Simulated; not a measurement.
# GeC+ (sextet): one geometry, many settings

Aim: run GeC+ (sextet) at one geometry under a spread of methods and options, and see what each costs and gives.

Program: an electronic-structure code, Gaussian basis. Level of theory: the settings change from run to run. These are calculated values, not measurements.

9 further runs of the same task are left out: 5 that didn't finish, 4 set aside as unsound or not needed.

## Step 1: The geometry

The geometry is a PBE0/def2-TZVP stationary point (not a proven minimum) of the parent state, kept for this charge and spin. No spin-orbit coupling is included. The filled d shell of Ge may be among the frozen orbitals whatever the setting's name suggests; the logs give the count.

2 atoms, charge 1, spin multiplicity 6.

Atoms are counted from 1 here; the program's logs count them from 0.

Bond lengths: Ge1–C2 1.910 Å.

## Step 2: CCSD on UHF/cc-pVDZ

Contents of in.yaml:

```yaml
crystal:
  periodic: [false, false, false]
  atoms:
    - {symbol: Ge, position_ang: [0.000000, 0.000000, 0.000000]}
    - {symbol: C, position_ang: [0.000000, 0.000000, 1.910400]}
basis:
  gaussian: {orbitals: cc-pVDZ}
total_charge: 1
magnetization: {spin_polarized: true, initial_magnetization: 5}
correlation: {method: ccsd, electrons: outside_noble_gas}
accuracy: high
output: {forces: true}
```

The run is started by

```bash
> dft run in.yaml --threads 1 --pin off --events-out ev --progress --plain --max-ram 2393MiB
```

The program printed, shortened:

```text
Functional definition: HF
  name "HF"
  cite "Fock, Z. Phys. 61, 126 (1930) doi:10.1007/BF01340294"
  parent pbe
[...]
780 factors; integrals over basis functions are off by at most 4.4e-9 eV
[...]
mean field -57488.09965904 eV, -2112.6486956361 hartree, gradient 4.2e-8 eV, S^2 8.761973; 2 other end points of the search recorded, 0 dependent functions left out
15 core orbitals not correlated: weight in the atoms' cores, before any rotation towards them, 0.999 or more for the frozen orbitals, at most 0.001 for the correlated occupied ones
reference -57488.09965904 eV, -2112.6486956361 hartree; 6, 1 occupied and 20, 25 virtual orbitals, 780 factors
second order -2.04368162 eV of doubles, -0.00000000 eV of singles
cycle   1  -2.41793585 eV  change   -3.7e-1 eV  update   6.1e-2
[...]
cycle  22  -2.65195541 eV  change  -1.9e-10 eV  update  4.3e-10
[...]
Total energy: -57490.75161444 eV, -2112.7461531997 hartree
Atom 0 at     0.000000     0.000000     0.000000 Å, force    -0.000000    -0.000000    -0.227509 eV/Å
Atom 1 at     0.000000     0.000000     1.910400 Å, force     0.000000     0.000000     0.227509 eV/Å
Dipole moment:     0.000000    -0.000000    -0.057611 e Å
```

Run time: 3.7 s. Hardware: 1 thread of Arm Neoverse V1, shared host.

From the report: ⟨S²⟩ of the determinant 8.762 (pure sextet: 8.75); correlation -2.6520 eV; T1 0.038; largest double amplitude 0.08.

## Step 3: HF/def2-SVPD

Contents of in.yaml:

```yaml
crystal:
  periodic: [false, false, false]
  atoms:
    - {symbol: Ge, position_ang: [0.000000, 0.000000, 0.000000]}
    - {symbol: C, position_ang: [0.000000, 0.000000, 1.910400]}
basis:
  gaussian: {orbitals: def2-SVPD}
total_charge: 1
magnetization: {spin_polarized: true, initial_magnetization: 5}
hamiltonian: {xc: hf}
output: {orbitals: {seedname: orbitals}}
```

Same command.

The program printed:

```text
Functional definition: HF
  name "HF"
  cite "Fock, Z. Phys. 61, 126 (1930) doi:10.1007/BF01340294"
  parent pbe
  exchange = exact_x
  correlation = 0
571 factors; integrals over basis functions are off by at most 7.4e-4 eV
mean field evaluation 1: about -57479.2583 eV, gradient 1.3e1 eV
mean field evaluation 2: about -57479.2740 eV, gradient 1.3e1 eV
mean field evaluation 4: about -57480.8573 eV, gradient 2.2e0 eV
mean field evaluation 8: about -57480.9795 eV, gradient 1.2e-1 eV
mean field evaluation 16: about -57480.8588 eV, gradient 2.2e0 eV
mean field -57480.98005809 eV, -2112.3870551270 hartree, gradient 3.2e-5 eV, S^2 8.763746; 0 other end points of the search recorded, 0 dependent functions left out
reference -57480.98005809 eV, -2112.3870551270 hartree; 21, 16 occupied and 37, 42 virtual orbitals, 571 factors
Total energy: -57480.98005809 eV, -2112.3870551270 hartree
```

Wall time 0.77 s (1 thread of Arm Neoverse V1, shared host).

From the report: ⟨S²⟩ of the determinant 8.764 (pure sextet: 8.75).

## Step 4: CCSD(T)/cc-pVDZ

Contents of in.yaml:

```yaml
crystal:
  periodic: [false, false, false]
  atoms:
    - {symbol: Ge, position_ang: [0.000000, 0.000000, 0.000000]}
    - {symbol: C, position_ang: [0.000000, 0.000000, 1.910400]}
basis:
  gaussian: {orbitals: cc-pVDZ}
total_charge: 1
magnetization: {spin_polarized: false, initial_magnetization: 5}
hamiltonian: {xc: {name: PBE0}}
correlation: {method: ccsd_t, electrons: all}
output: {forces: true}
```

Same command.

The program printed, shortened:

```text
Functional definition: PBE0
  name "PBE0"
  cite "Adamo & Barone, J. Chem. Phys. 110, 6158 (1999) doi:10.1063/1.478522"
  cite "Perdew, Burke & Ernzerhof, Phys. Rev. Lett. 77, 3865 (1996) doi:10.1103/PhysRevLett.77.3865"
  parent pbe
[...]
462 factors; integrals over basis functions are off by at most 7.2e-4 eV
[...]
mean field -57526.67712274 eV, -2114.0663912786 hartree, gradient 3.2e-6 eV, S^2 8.750000; 2 other end points of the search recorded, 0 dependent functions left out
[...]
reference -57487.62293402 eV, -2112.6311763150 hartree; 21, 16 occupied and 20, 25 virtual orbitals, 462 factors
second order -3.14219873 eV of doubles, -0.33652179 eV of singles
cycle   1  -3.62047793 eV  change   -1.5e-1 eV  update   5.4e-2
[...]
cycle  12  -3.78120738 eV  change   -1.0e-6 eV  update   1.1e-6
perturbative correction -0.13787272 eV, -0.0050667289 hartree
[...]
Total energy: -57491.54201412 eV, -2112.7751998520 hartree
Atom 0 at     0.000000     0.000000     0.000000 Å, force     0.000000    -0.000000    -0.211968 eV/Å
Atom 1 at     0.000000     0.000000     1.910400 Å, force     0.000000    -0.000000     0.211968 eV/Å
Dipole moment:    -0.000000     0.000000    -0.037322 e Å
```

Wall time 19 s (1 thread of Arm Neoverse V1, shared host).

From the report: correlation -3.9191 eV; T1 0.010; largest double amplitude 0.09. The orbitals are Kohn-Sham ones, so correlation energy and T1 don't compare with those on Hartree-Fock orbitals.

## Step 5: CCSDTQ on UHF/STO-3G

Contents of in.yaml:

```yaml
crystal:
  periodic: [false, false, false]
  atoms:
    - {symbol: Ge, position_ang: [0.000000, 0.000000, 0.000000]}
    - {symbol: C, position_ang: [0.000000, 0.000000, 1.910400]}
basis:
  gaussian: {orbitals: STO-3G}
total_charge: 1
magnetization: {spin_polarized: true, initial_magnetization: 5}
correlation: {method: ccsdtq, electrons: valence}
```

Same command.

The program printed, shortened:

```text
Functional definition: HF
  name "HF"
  cite "Fock, Z. Phys. 61, 126 (1930) doi:10.1007/BF01340294"
  parent pbe
[...]
289 factors; integrals over basis functions are off by at most 3.4e-8 eV
[...]
mean field -56835.72465628 eV, -2088.6743564805 hartree, gradient 2.0e-6 eV, S^2 8.757243; 3 other end points of the search recorded, 0 dependent functions left out
10 core orbitals not correlated: weight in the atoms' cores, before any rotation towards them, 1.000 or more for the frozen orbitals, at most 0.000 for the correlated occupied ones
reference -56835.72465628 eV, -2088.6743564805 hartree; 11, 6 occupied and 2, 7 virtual orbitals, 289 factors
second order -0.57288351 eV of doubles, -0.00000000 eV of singles
cycle   1  -0.77250995 eV  change   -2.0e-1 eV  update   6.1e-2
[...]
cycle  28  -1.05876924 eV  change   -6.8e-9 eV  update   1.3e-6
Total energy: -56836.78342552 eV, -2088.7132655323 hartree
```

It took 81 s on 1 thread of Arm Neoverse V1, shared host; peak memory 0.7 GiB.

From the report: ⟨S²⟩ of the determinant 8.757 (pure sextet: 8.75); correlation -1.0588 eV; T1 0.027; largest double amplitude 0.12.

## Step 6: The runs in one table

Where basis and cores are those of an earlier FCI/cc-pVDZ run (-57490.8467 eV), and the state is the same kind, the miss against it is given.

```csv
level,correlated,functions,energy (eV),from FCI (meV),time
CCSD on UHF/cc-pVDZ,outside noble gas,41,-57490.7516,95.1,3.7 s
HF/def2-SVPD,,58,-57480.9801,,0.77 s
CCSD(T)/cc-pVDZ (on PBE0 orbitals),all,41,-57491.5420,,19 s
CCSDTQ on UHF/STO-3G,valence,23,-56836.7834,,81 s
```

## Step 7: Outcome

| quantity | value |
| --- | --- |
| runs | 4 |
| quickest | HF/def2-SVPD, 0.77 s |
| slowest | CCSDTQ on UHF/STO-3G, 81 s |

Total energies in different bases, with other cores or another treatment of relativity can't be set against each other. CCSDTQ on UHF/STO-3G took 105 times as long as HF/def2-SVPD; the jobs differ in more than the method.
